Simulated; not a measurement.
# Mg2Cd3Te5: properties of a relaxed candidate, part 3 of 4

This session takes a relaxed cell of Mg2Cd3Te5 and sets out to compute bands, density of states and charges, tighten the relaxation and test it by its phonons.

DFT PBE, scalar-relativistic, plane waves, PAW. Earlier steps stand in the parts before.

## 4. Tight relaxation for the response runs, on the response runs' mesh and smearing

Input file input.yaml:

```yaml
crystal:
  lattice:
    - [2.3271151653, 1.3435605671, 18.9387880647]
    - [-2.3271151653, 1.3435605671, 18.9387880647]
    - [0.0, -2.6871211342, 18.9387880647]
  atoms:
    - { symbol: Mg, position: [0.9998716319, 0.9998716319, 0.9998716319] }
    - { symbol: Mg, position: [0.7994512108, 0.7994512108, 0.7994512108] }
    - { symbol: Cd, position: [0.6005294558, 0.6005294558, 0.6005294558] }
    - { symbol: Cd, position: [0.199677875, 0.199677875, 0.199677875] }
    - { symbol: Cd, position: [0.4001820567, 0.4001820567, 0.4001820567] }
    - { symbol: Te, position: [0.6510105562, 0.6510105562, 0.6510105562] }
    - { symbol: Te, position: [0.2500288115, 0.2500288115, 0.2500288115] }
    - { symbol: Te, position: [0.8491172222, 0.8491172222, 0.8491172222] }
    - { symbol: Te, position: [0.4506020455, 0.4506020455, 0.4506020455] }
    - { symbol: Te, position: [0.0495291343, 0.0495291343, 0.0495291343] }
basis:
  ecutwfc: 420
kpoints:
  mp_grid: { grid: [6, 6, 6] }
hamiltonian:
  xc: pbe
scf:
  occupations: { method: fixed }
output:
  forces: true
  stress: true
  eigenvalues: true
relax:
  adjacent_minimum: "off"
  f_tol: 0.001
  max_steps: 60
  cell: { stress_tol: 0.01 }
```

On the command line:

```
$ dft run input.yaml --threads 4 --pin off --max-ram 8192MiB --backend cpu --events-out ev --progress --plain --runs-dir out
```

The log of the run:

```text
Warning: RAYON_NUM_THREADS=4 ignored (pool sized by the plan → 4); use --threads N
basis.fft_grid_basis auto: the FFT boxes are laid along the combinations [[1, 0, -1], [0, 1, -1], [0, 0, 1]] of the cell's own vectors, 4.654, 4.654 and 19.128 Å long. The dense box has 32×32×128 points. Along the cell's own vectors, as sized, it would have 128×128×128, 16.00 times as many. Of the 6 symmetry operations that the crystal satisfies within crystal.symmetry.tolerance (time reversal apart; of a slab, those that keep its plane) the dense box along the cell's own vectors carries 6, and the one as laid loses 4 of those. basis.fft_grid_basis: typed keeps the cell's own vectors: state it where this run's energies or levels are differenced outside the engine with another run's, or held beside a run that keeps those vectors.
Engine: dft, x86_64-unknown-linux-gnu
Pseudopotentials: kind: paw
Pseudopotential: Mg, paw, valence charge 10, recommended cutoff 420 eV (normal), Mg.paw
Pseudopotential: Cd, paw, valence charge 20, recommended cutoff 420 eV (normal), Cd.paw
Pseudopotential: Te, paw, valence charge 16, recommended cutoff 420 eV (normal), Te.paw
Functional definition: PBE
  parameter kappa = 0.804
  parameter beta = 0.06672455060314922
  exchange = pbe_x(kappa = kappa, mu = beta*pi^2/3)
  correlation = pbe_c(beta = beta)
Crystal: 10 atoms, lattice volume = 355.286 Å³
Basis set: ecut = 420 eV, 6963 PW (Γ), FFT grids on a1−a3, a2−a3, a3, exchange–correlation on 64×64×256 points (8 copies of the dense FFT grid, shifted against one another)
Bands: 96, of which v1, the nominal top of the filled ones, is band 80 counted from 1 (79 counted from 0)
Symmetry: 6 space group operations
Space group: R3m (ITA 160), of the structure as read, at distance tolerance 7.1e-5 Å
k-points: 32 of 216 (time reversal used)
Non-local potential: Mg, projectors of the file, l = 0: 3, l = 1: 2, l = 2: 1
Non-local potential: Cd, projectors of the file, l = 0: 3, l = 1: 2, l = 2: 2, l = 3: 1
Non-local potential: Te, projectors of the file, l = 0: 2, l = 1: 2, l = 2: 2, l = 3: 2
PAW form: soft (Blöchl's): semilocal exchange-correlation on the pseudo side does not see the compensation charge
PAW one-centre angular grid: Mg, 110 points (default); XC on 64 Gauss nodes
PAW one-centre angular grid: Cd, 590 points (default); XC on 64 Gauss nodes
PAW one-centre angular grid: Te, 590 points (default); XC on 64 Gauss nodes
Initial density: superposition of atomic densities (neutral atoms: chi_scale 0, normalization atom), corrected by the library's trained network
Initial wavefunctions: pseudopotential atomic-orbital guess
Functional: x = pbe(κ = 0.804, μ = 0.2195149727645171), c = pbe(β = 0.06672455060314922)
SCF iter   1: F=—  HF=-63517.038619 eV  |F-HF|=—  |Δ(HF+E_count)|=         —  Δρ=1.24e-3  dr2=2.29e-2  ethr=1.77e-3  ⟨swp⟩=5.0  Hψ=9351  notcnv=0  defer=435
preconditioner: auto → Resta (q_TF=auto, 2.389 Å⁻¹)  ε∞=3.6  [insulator: Δε(μ)=1.009 eV  Ē_g=10.205 eV  n_scr=80 (ndim 8)  ℏωp=16.5 eV  f_vac=0.178  ε∞_Penn≈3.6]
SCF iter   2: F=—  HF=-63517.035366 eV  |F-HF|=—  |Δ(HF+E_count)|=   3.25e-3  Δρ=6.47e-4  dr2=4.22e-3  ethr=1.43e-5  ⟨swp⟩=2.8  Hψ=5550  notcnv=0  defer=448
SCF iter   3: F=—  HF=-63517.034828 eV  |F-HF|=—  |Δ(HF+E_count)|=   5.38e-4  Δρ=2.07e-4  dr2=3.99e-4  ethr=2.64e-6  ⟨swp⟩=2.0  Hψ=3931  notcnv=0  defer=448
SCF iter   4: F=—  HF=-63517.034937 eV  |F-HF|=—  |Δ(HF+E_count)|=   1.09e-4  Δρ=9.01e-5  dr2=6.12e-5  ethr=2.50e-7  ⟨swp⟩=2.0  Hψ=3620  notcnv=0  defer=448
SCF iter   5: F=—  HF=-63517.035220 eV  |F-HF|=—  |Δ(HF+E_count)|=   2.83e-4  Δρ=2.93e-5  dr2=7.73e-6  ethr=3.83e-8  ⟨swp⟩=2.0  Hψ=4277  notcnv=0  defer=423
SCF iter   6: F=—  HF=-63517.035228 eV  |F-HF|=—  |Δ(HF+E_count)|=   8.32e-6  Δρ=1.44e-5  dr2=2.01e-6  ethr=4.83e-9  ⟨swp⟩=2.0  Hψ=4557  notcnv=0  defer=431
SCF iter   7: F=—  HF=-63517.035229 eV  |F-HF|=—  |Δ(HF+E_count)|=   9.01e-7  Δρ=4.97e-6  dr2=1.38e-7  ethr=1.26e-9  ⟨swp⟩=2.0  Hψ=4237  notcnv=0  defer=432
SCF iter   8: F=-63517.035230 eV  HF=-63517.035230 eV  |F-HF|=9.11e-9  |Δ(HF+E_count)|=   2.48e-7  Δρ=1.92e-6  dr2=1.78e-8  ethr=6.25e-11  ⟨swp⟩=14.8  Hψ=18375  notcnv=0
SCF 1 converged in 8 iterations: F = -63517.035230 eV  dr2 = 1.78e-8
relax step   1: F+E_penalty+E_count = -63517.03522954 eV  Δ(F+E_penalty+E_count) = +0.000e0 eV  max|allowed force component| = 1.568e-3 eV/Å  Δτ_max = 0.0000 Å  P = -0.002 GPa  Ω = 355.286 Å³  (8 SCF iters, dr2 threshold 1.00e-7 eV, accepted)
Crystal: 10 atoms, lattice volume = 355.262 Å³
Initial density: handed on by an earlier stage of this run
Initial wavefunctions: those handed on with the density
iter 1 solved again at ethr=8.79e-10 eV; its pass at ethr=3.10e-3 eV (dr2=1.41e-6 eV) is discarded
SCF iter   1: F=—  HF=-63517.035239 eV  |F-HF|=—  |Δ(HF+E_count)|=         —  Δρ=2.27e-5  dr2=1.50e-6  ethr=8.79e-10  ⟨swp⟩=2.9  Hψ=10956  notcnv=0  defer=307
preconditioner: auto → Resta (q_TF=auto, 2.389 Å⁻¹)  ε∞=3.6  [insulator: Δε(μ)=1.067 eV  Ē_g=10.204 eV  n_scr=80 (ndim 8)  ℏωp=16.5 eV  f_vac=0.174  ε∞_Penn≈3.6]
SCF iter   2: F=—  HF=-63517.035233 eV  |F-HF|=—  |Δ(HF+E_count)|=   5.69e-6  Δρ=1.15e-5  dr2=3.18e-7  ethr=8.79e-10  ⟨swp⟩=2.0  Hψ=5229  notcnv=0  defer=307
SCF iter   3: F=—  HF=-63517.035233 eV  |F-HF|=—  |Δ(HF+E_count)|=   2.10e-8  Δρ=3.10e-6  dr2=3.73e-8  ethr=1.99e-10  ⟨swp⟩=2.0  Hψ=5197  notcnv=0  defer=307
SCF iter   4: F=—  HF=-63517.035233 eV  |F-HF|=—  |Δ(HF+E_count)|=   9.28e-9  Δρ=7.26e-7  dr2=4.18e-9  ethr=2.33e-11  ⟨swp⟩=2.0  Hψ=5197  notcnv=0  defer=307
SCF iter   5: F=—  HF=-63517.035233 eV  |F-HF|=—  |Δ(HF+E_count)|=   1.24e-9  Δρ=2.78e-7  dr2=5.87e-10  ethr=2.61e-12  ⟨swp⟩=2.0  Hψ=4781  notcnv=0  defer=307
SCF iter   6: F=-63517.035233 eV  HF=-63517.035233 eV  |F-HF|=7.28e-12  |Δ(HF+E_count)|=  2.47e-10  Δρ=9.75e-8  dr2=8.68e-11  ethr=1.00e-12  ⟨swp⟩=9.2  Hψ=15053  notcnv=0
SCF 2 converged in 6 iterations: F = -63517.035233 eV  dr2 = 8.68e-11
relax step   2: F+E_penalty+E_count = -63517.03523336 eV  Δ(F+E_penalty+E_count) = -3.820e-6 eV  max|allowed force component| = 1.817e-3 eV/Å  Δτ_max = 0.0009 Å  P = +0.000 GPa  Ω = 355.262 Å³  energy of the carried Pulay correction = +3.897e-6 eV  (6 SCF iters, dr2 threshold 1.54e-10 eV, rejected (line search))
Crystal: 10 atoms, lattice volume = 355.270 Å³
iter 1 solved again at ethr=2.33e-10 eV; its pass at ethr=3.10e-3 eV (dr2=3.73e-7 eV) is discarded
SCF iter   1: F=—  HF=-63517.035238 eV  |F-HF|=—  |Δ(HF+E_count)|=         —  Δρ=1.15e-5  dr2=4.20e-7  ethr=2.33e-10  ⟨swp⟩=3.0  Hψ=10984  notcnv=0  defer=279
preconditioner: auto → Resta (q_TF=auto, 2.389 Å⁻¹)  ε∞=3.6  [insulator: Δε(μ)=1.066 eV  Ē_g=10.204 eV  n_scr=80 (ndim 8)  ℏωp=16.5 eV  f_vac=0.174  ε∞_Penn≈3.6]
SCF iter   2: F=—  HF=-63517.035233 eV  |F-HF|=—  |Δ(HF+E_count)|=   5.08e-6  Δρ=6.19e-6  dr2=8.92e-8  ethr=2.33e-10  ⟨swp⟩=2.0  Hψ=5229  notcnv=0  defer=279
SCF iter   3: F=—  HF=-63517.035233 eV  |F-HF|=—  |Δ(HF+E_count)|=   4.27e-9  Δρ=1.80e-6  dr2=1.13e-8  ethr=5.57e-11  ⟨swp⟩=2.0  Hψ=5197  notcnv=0  defer=279
SCF iter   4: F=—  HF=-63517.035233 eV  |F-HF|=—  |Δ(HF+E_count)|=   2.36e-9  Δρ=3.85e-7  dr2=9.70e-10  ethr=7.05e-12  ⟨swp⟩=2.0  Hψ=5197  notcnv=0  defer=279
SCF iter   5: F=—  HF=-63517.035233 eV  |F-HF|=—  |Δ(HF+E_count)|=  3.78e-10  Δρ=1.41e-7  dr2=1.32e-10  ethr=1.00e-12  ⟨swp⟩=2.0  Hψ=3623  notcnv=0  defer=279
SCF iter   6: F=—  HF=-63517.035233 eV  |F-HF|=—  |Δ(HF+E_count)|=  4.37e-11  Δρ=6.17e-8  dr2=1.78e-11  ethr=1.00e-12  ⟨swp⟩=1.0  Hψ=2765  notcnv=0  defer=279
SCF iter   7: F=-63517.035233 eV  HF=-63517.035233 eV  |F-HF|=7.28e-12  |Δ(HF+E_count)|=  2.18e-11  Δρ=1.73e-8  dr2=1.29e-12  ethr=1.00e-12  ⟨swp⟩=9.2  Hψ=17429  notcnv=0
SCF 3 converged in 7 iterations: F = -63517.035233 eV  dr2 = 1.29e-12
relax step   3: F+E_penalty+E_count = -63517.03523272 eV  Δ(F+E_penalty+E_count) = -3.172e-6 eV  max|allowed force component| = 3.577e-5 eV/Å  Δτ_max = 0.0004 Å  P = -0.000 GPa  Ω = 355.270 Å³  energy of the carried Pulay correction = +2.601e-6 eV  (7 SCF iters, accepted)
Initial wavefunctions: pseudopotential atomic-orbital guess (no wavefunctions were taken with the density)
iter 1 solved again at ethr=1.41e-7 eV; its pass at ethr=3.10e-3 eV (dr2=2.25e-4 eV) is discarded
SCF iter   1: F=—  HF=-63517.035039 eV  |F-HF|=—  |Δ(HF+E_count)|=         —  Δρ=1.38e-6  dr2=5.64e-9  ethr=1.41e-7  ⟨swp⟩=4.1  Hψ=18382  notcnv=0  defer=448
eigensolver tolerance schedule: the retry pair's looser diagonalisation over-reported the residual by 39934.56 of it (diagonalisation noise at an unbounded share of the residual, at the tolerance the schedule requests for it); recorded, not acted on — ethr = c·dr2/N_el stays at c = 1.0e-1
preconditioner: auto → Resta (q_TF=auto, 2.389 Å⁻¹)  ε∞=3.6  [insulator: Δε(μ)=1.066 eV  Ē_g=10.217 eV  n_scr=80 (ndim 8)  ℏωp=16.5 eV  f_vac=0.174  ε∞_Penn≈3.6]
SCF iter   2: F=—  HF=-63517.035231 eV  |F-HF|=—  |Δ(HF+E_count)|=   1.92e-4  Δρ=6.48e-7  dr2=1.78e-9  ethr=3.52e-12  ⟨swp⟩=4.0  Hψ=8476  notcnv=0  defer=446
SCF iter   3: F=—  HF=-63517.035231 eV  |F-HF|=—  |Δ(HF+E_count)|=  1.67e-10  Δρ=4.32e-7  dr2=6.52e-10  ethr=1.11e-12  ⟨swp⟩=2.0  Hψ=3164  notcnv=0  defer=446
SCF iter   4: F=—  HF=-63517.035231 eV  |F-HF|=—  |Δ(HF+E_count)|=  1.67e-10  Δρ=2.71e-7  dr2=2.21e-10  ethr=1.00e-12  ⟨swp⟩=1.0  Hψ=2765  notcnv=0  defer=446
SCF iter   5: F=—  HF=-63517.035231 eV  |F-HF|=—  |Δ(HF+E_count)|=  8.73e-11  Δρ=1.68e-7  dr2=8.00e-11  ethr=1.00e-12  ⟨swp⟩=1.0  Hψ=2765  notcnv=0  defer=446
SCF iter   6: F=—  HF=-63517.035231 eV  |F-HF|=—  |Δ(HF+E_count)|=  1.46e-11  Δρ=9.61e-8  dr2=2.79e-11  ethr=1.00e-12  ⟨swp⟩=1.0  Hψ=2765  notcnv=0  defer=446
SCF iter   7: F=—  HF=-63517.035231 eV  |F-HF|=—  |Δ(HF+E_count)|=  2.18e-11  Δρ=7.56e-8  dr2=1.63e-11  ethr=1.00e-12  ⟨swp⟩=1.0  Hψ=2765  notcnv=0  defer=446
SCF iter   8: F=-63517.035231 eV  HF=-63517.035231 eV  |F-HF|=0.00e0  |Δ(HF+E_count)|=  1.46e-11  Δρ=1.94e-8  dr2=1.22e-12  ethr=1.00e-12  ⟨swp⟩=14.8  Hψ=21318  notcnv=0
SCF 4 converged in 8 iterations: F = -63517.035231 eV  dr2 = 1.22e-12
relax step   4: F+E_penalty+E_count = -63517.03523149 eV  Δ(F+E_penalty+E_count) = +1.225e-6 eV  max|allowed force component| = 3.575e-5 eV/Å  Δτ_max = 0.0000 Å  P = -0.000 GPa  Ω = 355.270 Å³  stress off target by 1.34e-4 GPa  SCF on the basis re-selected at this cell (its energy is not comparable with the rows above)  (8 SCF iters)
basis re-selected at this cell: Δ(F+E_penalty+E_count) = +1.225e-6 eV, ΔP = +0.000 GPa vs the last step (what re-selecting the basis moved, of the pressure what is left beyond the Pulay correction that the steps carried, after the strain that the cell walked since its last selection, with what the two solves' SCF thresholds leave and, on support functions, any second-order correction that the steps lacked; it is no measure of the basis error at this ecutwfc). This SCF's stress stands 1.34e-4 GPa from its target on what of the cell is left free (relax.cell.stress_tol is 1.00e-2 GPa) and its largest allowed force component is 3.58e-5 eV/Å (relax.f_tol is 1.00e-3 eV/Å): within both
SCF converged after 8 iterations
Free energy (F): -63517.035231 eV
Harris-Foulkes:  -63517.035231 eV  (|F-HF|=0.00e0)
Internal energy: -63517.035231 eV  (E = F + TS)
E sigma→0 (E₀):  -63517.035231 eV
Fermi energy:    5.731016 eV
--- Per-component energies (eV) ---
  E_band       = -3811.172060
  E_kinetic    = 2565.600693
  E_local      = -24195.559638  (includes V_loc(G=0)·N_el)
  E_nonlocal   = -1258.443285
  E_hartree    = 11958.752057
  E_xc         = -1207.413512
  E_vxc        = -1257.396633  (∫ρ·V_xc dr)
  E_paw        = -36149.934382  (= ΣΔE_a)
  E_vpaw       = -3582.876394  (= ΣTr[D̂ρ^β])
  E_aug_tail   = -0.000893  (compensation charges beyond the density's cutoff)
  E_ewald      = -15230.036272
  E_smearing   = -0.000000  (= −TS)
  E_closure    = -0.000000  (closes the sum)
  Σ components = -63517.035231   (vs F -63517.035231, Δ=0.00e0)
--- Forces (eV/Å), atoms counted from 1 ---
  atom   1  Mg    -0.00000000     0.00000000     0.00001892
  atom   2  Mg    -0.00000000     0.00000000     0.00001139
  atom   3  Cd     0.00000000     0.00000000     0.00000309
  atom   4  Cd     0.00000000     0.00000000     0.00001090
  atom   5  Cd     0.00000000     0.00000000    -0.00000573
  atom   6  Te    -0.00000000     0.00000000    -0.00000881
  atom   7  Te     0.00000000    -0.00000000    -0.00003591
  atom   8  Te     0.00000000    -0.00000000     0.00000934
  atom   9  Te    -0.00000000     0.00000000    -0.00000939
  atom  10  Te     0.00000000    -0.00000000     0.00000461
  max |Σ_I F_I| component: 1.61e-6 eV/Å
--- Stress (GPa, compression-positive) ---
       -0.000115       0.000000      -0.000000
        0.000000      -0.000115      -0.000000
       -0.000000      -0.000000      -0.000134
  P = ⅓ Tr σ = -0.0001 GPa (-0.001 kbar)
--- Band table (eV; the first three rows and the last of 32) ---
  k-point 0: bands = ["-96.1398", "-96.1375", "-96.1297", "-69.8284", "-69.8248", "-57.2024", "-57.2024", "-57.2020", "-57.2000", "-57.2000", "-57.1996", "-57.1924", "-57.1919", "-57.1919", "-36.5845", "-36.5818", "-36.5818", "-36.5810", "-36.5782", "-36.5782", "-30.0384", "-30.0363", "-30.0363", "-30.0305", "-30.0305", "-29.9658", "-29.9658", "-29.9630", "-29.9630", "-29.9382", "-29.9382", "-29.9353", "-29.9353", "-29.9349", "-29.9320", "-29.8629", "-29.8606", "-29.8503", "-29.8503", "-29.8479", "-29.8479", "-29.8272", "-29.8272", "-29.8247", "-29.8247", "-4.9352", "-4.8129", "-4.7716", "-4.5332", "-4.4808", "-2.2266", "-2.2266", "-2.2131", "-2.2131", "-2.1955", "-2.1955", "-2.1509", "-2.0292", "-2.0292", "-2.0274", "-2.0274", "-2.0162", "-2.0162", "-2.0105", "-1.8885", "2.0977", "2.2347", "3.6358", "4.0853", "4.9442", "4.9442", "4.9774", "4.9774", "5.3932", "5.3932", "5.5576", "5.5576", "5.6404", "5.7310", "5.7310", "6.7975", "7.7058", "7.7458", "8.2757", "8.4816", "10.5582", "10.5796", "10.5796", "10.6605", "10.9126", "10.9126", "10.9341", "10.9341", "10.9661", "10.9661", "10.9776"]
  k-point 1: bands = ["-96.1398", "-96.1375", "-96.1297", "-69.8284", "-69.8248", "-57.2024", "-57.2024", "-57.2020", "-57.2000", "-57.2000", "-57.1996", "-57.1924", "-57.1919", "-57.1919", "-36.5845", "-36.5818", "-36.5818", "-36.5810", "-36.5782", "-36.5782", "-30.0383", "-30.0363", "-30.0362", "-30.0305", "-30.0305", "-29.9659", "-29.9657", "-29.9630", "-29.9629", "-29.9383", "-29.9382", "-29.9354", "-29.9353", "-29.9348", "-29.9320", "-29.8628", "-29.8606", "-29.8503", "-29.8503", "-29.8480", "-29.8479", "-29.8272", "-29.8271", "-29.8247", "-29.8246", "-4.8536", "-4.7454", "-4.6984", "-4.4773", "-4.4288", "-2.2096", "-2.1951", "-2.1861", "-2.1767", "-2.1758", "-2.1708", "-2.1069", "-2.0443", "-2.0361", "-2.0279", "-2.0277", "-2.0223", "-2.0135", "-1.9655", "-1.8354", "2.1594", "2.3364", "3.3625", "3.7117", "4.1573", "4.3243", "4.4239", "4.7090", "4.8148", "4.8335", "4.9926", "5.1133", "5.3982", "5.4587", "5.5226", "7.8897", "8.3415", "8.6021", "9.0182", "9.1744", "9.6818", "10.2360", "10.3951", "10.5787", "10.7155", "10.9841", "11.0049", "11.0122", "11.2949", "11.4099", "11.6129"]
  k-point 2: bands = ["-96.1398", "-96.1375", "-96.1297", "-69.8284", "-69.8248", "-57.2024", "-57.2024", "-57.2020", "-57.2001", "-57.2000", "-57.1996", "-57.1924", "-57.1919", "-57.1919", "-36.5845", "-36.5818", "-36.5818", "-36.5810", "-36.5783", "-36.5782", "-30.0382", "-30.0364", "-30.0362", "-30.0305", "-30.0303", "-29.9659", "-29.9655", "-29.9630", "-29.9627", "-29.9383", "-29.9382", "-29.9354", "-29.9353", "-29.9347", "-29.9319", "-29.8627", "-29.8604", "-29.8504", "-29.8503", "-29.8481", "-29.8479", "-29.8273", "-29.8269", "-29.8248", "-29.8244", "-4.6911", "-4.5984", "-4.5569", "-4.3532", "-4.3226", "-2.1795", "-2.1664", "-2.1626", "-2.1391", "-2.0981", "-2.0955", "-2.0510", "-2.0429", "-2.0310", "-2.0211", "-2.0203", "-2.0059", "-1.9170", "-1.8499", "-1.7093", "2.0652", "2.2345", "2.4413", "2.8166", "3.0101", "3.6124", "3.7583", "4.3563", "4.4352", "4.4814", "4.7734", "4.8721", "4.9499", "4.9778", "5.2163", "8.0672", "8.5535", "8.6956", "8.8862", "9.0038", "9.2476", "9.9074", "10.3220", "11.0120", "11.0374", "11.0499", "11.4568", "11.6254", "12.0848", "12.1265", "12.1334"]
  k-point 31: bands = ["-96.1398", "-96.1375", "-96.1297", "-69.8284", "-69.8248", "-57.2024", "-57.2024", "-57.2020", "-57.2000", "-57.2000", "-57.1996", "-57.1924", "-57.1919", "-57.1919", "-36.5845", "-36.5818", "-36.5818", "-36.5810", "-36.5782", "-36.5782", "-30.0384", "-30.0363", "-30.0363", "-30.0305", "-30.0305", "-29.9658", "-29.9658", "-29.9630", "-29.9630", "-29.9382", "-29.9382", "-29.9353", "-29.9353", "-29.9349", "-29.9320", "-29.8629", "-29.8606", "-29.8502", "-29.8502", "-29.8479", "-29.8479", "-29.8272", "-29.8272", "-29.8247", "-29.8247", "-4.9195", "-4.8647", "-4.7197", "-4.5640", "-4.4659", "-2.2266", "-2.2266", "-2.2131", "-2.2131", "-2.1955", "-2.1955", "-2.1468", "-2.0292", "-2.0292", "-2.0274", "-2.0274", "-2.0228", "-2.0162", "-2.0162", "-1.8798", "1.9169", "2.6675", "3.0589", "4.8581", "4.9329", "4.9329", "4.9931", "4.9931", "5.0176", "5.3714", "5.3714", "5.5905", "5.5905", "5.7154", "5.7154", "7.2719", "7.3818", "7.7896", "8.2781", "8.4401", "10.4711", "10.5695", "10.6901", "10.6901", "10.7192", "10.7192", "10.9269", "10.9269", "10.9850", "10.9850", "11.1242"]
--- Relaxed structure (3 steps of the walk, 2 accepted, 1 SCFs on fresh bases) ---
  F+E_penalty+E_count = -63517.03523149 eV   max|allowed force component| = 3.575e-5 eV/Å   (the final SCF, on the basis selected at the relaxed cell)
  cell:  # Å, volume = 355.2700 Å³
    - [2.3270675877583282, 1.343533098214726, 18.938687710053863]
    - [-2.3270675877583282, 1.343533098214726, 18.938687710053863]
    - [-1.2805590985306931e-33, -2.687066196429452, 18.938687710053863]
  atoms:
    - { symbol: Mg, position: [0.9998729520829177, 0.9998729520829177, 0.9998729520829177] }
    - { symbol: Mg, position: [0.7994463930054936, 0.7994463930054936, 0.7994463930054936] }
    - { symbol: Cd, position: [0.6005333624982784, 0.6005333624982784, 0.6005333624982784] }
    - { symbol: Cd, position: [0.19967790437312394, 0.19967790437312394, 0.19967790437312394] }
    - { symbol: Cd, position: [0.4001827892460196, 0.4001827892460196, 0.4001827892460196] }
    - { symbol: Te, position: [0.6510142431589712, 0.6510142431589712, 0.6510142431589712] }
    - { symbol: Te, position: [0.2500309427816923, 0.2500309427816923, 0.2500309427816923] }
    - { symbol: Te, position: [0.8491098712784946, 0.8491098712784946, 0.8491098712784946] }
    - { symbol: Te, position: [0.4506027672477716, 0.4506027672477716, 0.4506027672477716] }
    - { symbol: Te, position: [0.049528774227236096, 0.049528774227236096, 0.049528774227236096] }
```

Run time: 2 min. Hardware: 4 threads of Intel Xeon Platinum 8259CL at 2.50GHz (Skylake/Cascade Lake), shared host; peak memory 1.5 GiB.

The steps of the relaxation:

```csv
step,E - E(step 1) (eV/cell),largest force component (eV/Å),pressure (GPa),volume (Å³)
1,0.0000,0.0016,0.00,355.29
2,0.0000,0.0018,0.00,355.26
3,0.0000,0.0000,0.00,355.27
4,0.0000,0.0000,0.00,355.27
```

Step 1 is the start. Step 4 repeats the geometry before it on a plane-wave basis chosen anew for that cell, so its energy need not be comparable with the rows above. Step 2 was tried and not accepted.

Lengths and angles in the start's conventional setting:

|  | before | after | change |
| --- | --- | --- | --- |
| a (Å) | 4.654 | 4.654 | 0.0 % |
| b (Å) | 4.654 | 4.654 | 0.0 % |
| c (Å) | 56.816 | 56.816 | 0.0 % |
| volume (Å³/atom) | 35.53 | 35.53 | 0.0 % |
| shortest distance (Å) | 2.821 | 2.821 | 0.0 % |
| space group (0.01 Å) | R3m | R3m | same |

The run keeps the 6 symmetry operations of the start, so it could not have lowered the symmetry.

(Continued in part 4 of 4.)
